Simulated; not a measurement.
The system is NaAlO3.

```
CELL_PARAMETERS angstrom
3.75438 0.00000 0.00000
0.00000 3.75438 0.00000
0.00000 0.00000 3.75438
ATOMIC_POSITIONS crystal
Al 0.50000 0.50000 0.50000
Na 0.00000 0.00000 0.00000
O 0.00000 0.50000 0.50000
O 0.50000 0.00000 0.50000
O 0.50000 0.50000 0.00000
```

The cell comes from a database or a generator and needn't be the stable form of this composition.

A run of the unnamed code on this cell left the log below. Logs are shortened: lines on timing, memory, paths and dates and some standing lists are left out, and cuts for length are marked.

```text
Warning: the checks of this Al dataset prove no rule for summing its radial tables, as where they were carried onto another mesh than they were made on, and Gregory's rule is taken, under which a leading mesh point left out moves its sums only by what lay on the interval it spanned. That does not make them correct, and they differ from Quantum ESPRESSO's on this file; a re-export a fraction of a mesh step off can move them. hamiltonian.pseudopotentials.radial_quadrature: simpson_from_first_knot sums it by `pw.x`'s rule; on a PAW file no value gives `pw.x`'s numbers. What more to know: hamiltonian.pseudopotentials.radial_quadrature, in the input reference
Warning: the checks of this Na dataset prove no rule for summing its radial tables, as where they were carried onto another mesh than they were made on, and Gregory's rule is taken, under which a leading mesh point left out moves its sums only by what lay on the interval it spanned. That does not make them correct, and they differ from Quantum ESPRESSO's on this file; a re-export a fraction of a mesh step off can move them. hamiltonian.pseudopotentials.radial_quadrature: simpson_from_first_knot sums it by `pw.x`'s rule; on a PAW file no value gives `pw.x`'s numbers. What more to know: hamiltonian.pseudopotentials.radial_quadrature, in the input reference
Warning: the checks of this O dataset prove no rule for summing its radial tables, as where they were carried onto another mesh than they were made on, and Gregory's rule is taken, under which a leading mesh point left out moves its sums only by what lay on the interval it spanned. That does not make them correct, and they differ from Quantum ESPRESSO's on this file; a re-export a fraction of a mesh step off can move them. hamiltonian.pseudopotentials.radial_quadrature: simpson_from_first_knot sums it by `pw.x`'s rule; on a PAW file no value gives `pw.x`'s numbers. What more to know: hamiltonian.pseudopotentials.radial_quadrature, in the input reference
Warning: RAYON_NUM_THREADS=2 ignored (pool sized by the plan → 2); use --threads N
Engine: dft, aarch64-unknown-linux-gnu
Pseudopotentials: kind: paw
Pseudopotential: Al, paw, valence charge 3, recommended cutoff 570 eV (normal), Al.paw
Pseudopotential: Na, paw, valence charge 9, recommended cutoff 1440 eV (normal), Na.paw
Pseudopotential: O, paw, valence charge 6, recommended cutoff 1380 eV (normal), O.paw
Functional definition: PBEsol
  exchange = pbesol_x
  correlation = pbesol_c
Crystal: 5 atoms, lattice volume = 52.919 Å³
Basis set: ecut = 1440 eV, 6619 PW (Γ), exchange–correlation on 96×96×96 points (8 copies of the dense FFT grid, shifted against one another)
Bands: 20, of which v1, the nominal top of the filled ones, is band 15 counted from 1 (14 counted from 0)
Symmetry: 48 space group operations
Space group: Pm-3m (ITA 221), of the structure as read, at distance tolerance 3.8e-5 Å
k-points: 20 of 343
Non-local potential: Al, projectors of the file, l = 0: 2, l = 1: 2
[... 106 lines left out ...]
--- Forces (eV/Å), atoms counted from 1 ---
  atom   1  Al     0.00000000    -0.00000000    -0.00000000
  atom   2  Na    -0.00000000     0.00000000     0.00000000
  atom   3  O     -0.00000000     0.00000000    -0.00000000
  atom   4  O      0.00000000    -0.00000000    -0.00000000
  atom   5  O     -0.00000000    -0.00000000    -0.00000000
  max |Σ_I F_I| component: 1.45e-28 eV/Å
--- Stress (GPa, compression-positive) ---
       -0.014397      -0.000000      -0.000000
       -0.000000      -0.014397      -0.000000
       -0.000000      -0.000000      -0.014397
  P = ⅓ Tr σ = -0.0144 GPa (-0.144 kbar)
--- Band table (eV; the first three rows and the last of 20) ---
  k-point 0: bands = ["-43.8630", "-15.9523", "-15.9523", "-15.9523", "-13.5063", "-11.0050", "-11.0050", "0.1651", "0.1651", "0.1651", "4.1510", "4.1510", "4.1510", "4.5616", "4.5616", "4.5616", "11.4209", "14.1313", "17.4638", "17.4638"]
  k-point 1: bands = ["-43.8628", "-15.9686", "-15.9515", "-15.9515", "-13.3983", "-11.1196", "-10.9975", "0.2477", "0.2477", "0.2695", "4.0412", "4.0412", "4.0579", "4.1899", "4.4920", "4.4920", "11.8415", "14.5034", "17.2834", "17.8231"]
  k-point 2: bands = ["-43.8625", "-16.0034", "-15.9496", "-15.9496", "-13.1075", "-11.4275", "-10.9805", "0.4593", "0.4593", "0.5892", "3.3453", "3.6881", "3.6881", "3.8568", "4.4255", "4.4255", "12.8688", "15.4004", "16.7359", "18.7058"]
  k-point 19: bands = ["-43.8605", "-15.9767", "-15.9737", "-15.9737", "-11.8241", "-11.6877", "-11.6877", "-2.2859", "1.2265", "1.2846", "1.2846", "3.2696", "3.2696", "5.2505", "5.2505", "5.3074", "14.2999", "16.4103", "16.8616", "16.8616"]
--- Relaxed structure (4 steps of the walk, 4 accepted, 1 SCFs on fresh bases) ---
  F+E_penalty+E_count = -3683.80132261 eV   max|allowed force component| = 1.140e-28 eV/Å   (the final SCF, on the basis selected at the relaxed cell)
  cell:  # Å, volume = 50.9521 Å³
    - [3.707268837295685, -1.007100866752492e-33, 7.7037197775489426e-34]
    - [-1.2638915260041235e-33, 3.707268837295685, 0.0]
    - [-6.098778157226247e-34, 0.0, 3.707268837295685]
  atoms:
    - { symbol: Al, position: [0.49999999999999994, 0.49999999999999994, 0.49999999999999994] }
    - { symbol: Na, position: [1.1354005038311812e-33, 4.103857242776044e-35, 3.077892932075099e-35] }
    - { symbol: O, position: [-2.3255191042347667e-34, 0.49999999999999994, 0.49999999999999994] }
    - { symbol: O, position: [0.49999999999999994, -6.155785864156026e-35, 0.49999999999999994] }
    - { symbol: O, position: [0.49999999999999994, 0.49999999999999994, -2.0519286213846582e-35] }
```

What input gives this log?

Relaxation of cell and atoms with PBEsol, no spin polarisation. The files as run (others can give the same):

input.yaml
```yaml
crystal:
  lattice:
    - [3.75438, 0.0, 0.0]
    - [0.0, 3.75438, 0.0]
    - [0.0, 0.0, 3.75438]
  atoms:
    - { symbol: Al, position: [0.5, 0.5, 0.5] }
    - { symbol: Na, position: [0.0, 0.0, 0.0] }
    - { symbol: O, position: [0.0, 0.5, 0.5] }
    - { symbol: O, position: [0.5, 0.0, 0.5] }
    - { symbol: O, position: [0.5, 0.5, 0.0] }
hamiltonian:
  xc: pbesol
  pseudopotentials: { kind: paw, source: jth, xc_functional: pbe }
kpoints:
  mp_grid: { grid: [7, 7, 7] }
scf:
  occupations: { method: fermi_dirac, width: 0.05 }
output:
  forces: true
  stress: true
  eigenvalues: true
relax:
  f_tol: 0.01
  max_steps: 40
  cell: { stress_tol: 0.05 }
```

Potentials or basis: JTH PAW.
The run is started by
```bash
$ dft run input.yaml --threads 2 --pin off --max-ram 5632MiB --backend cpu --events-out ev --progress --plain --runs-dir out
```

Caveat: the plane-wave basis is chosen anew once the cell has moved, so the energies of steps on either side of that aren't comparable.

Time and hardware: the PBEsol cell relaxation behind this (5 atoms in its input) took 18 s on 2 threads of Arm Neoverse V1, with a peak memory of 0.51 GiB. The host was shared, so the time is rough. The unnamed code was a development build.
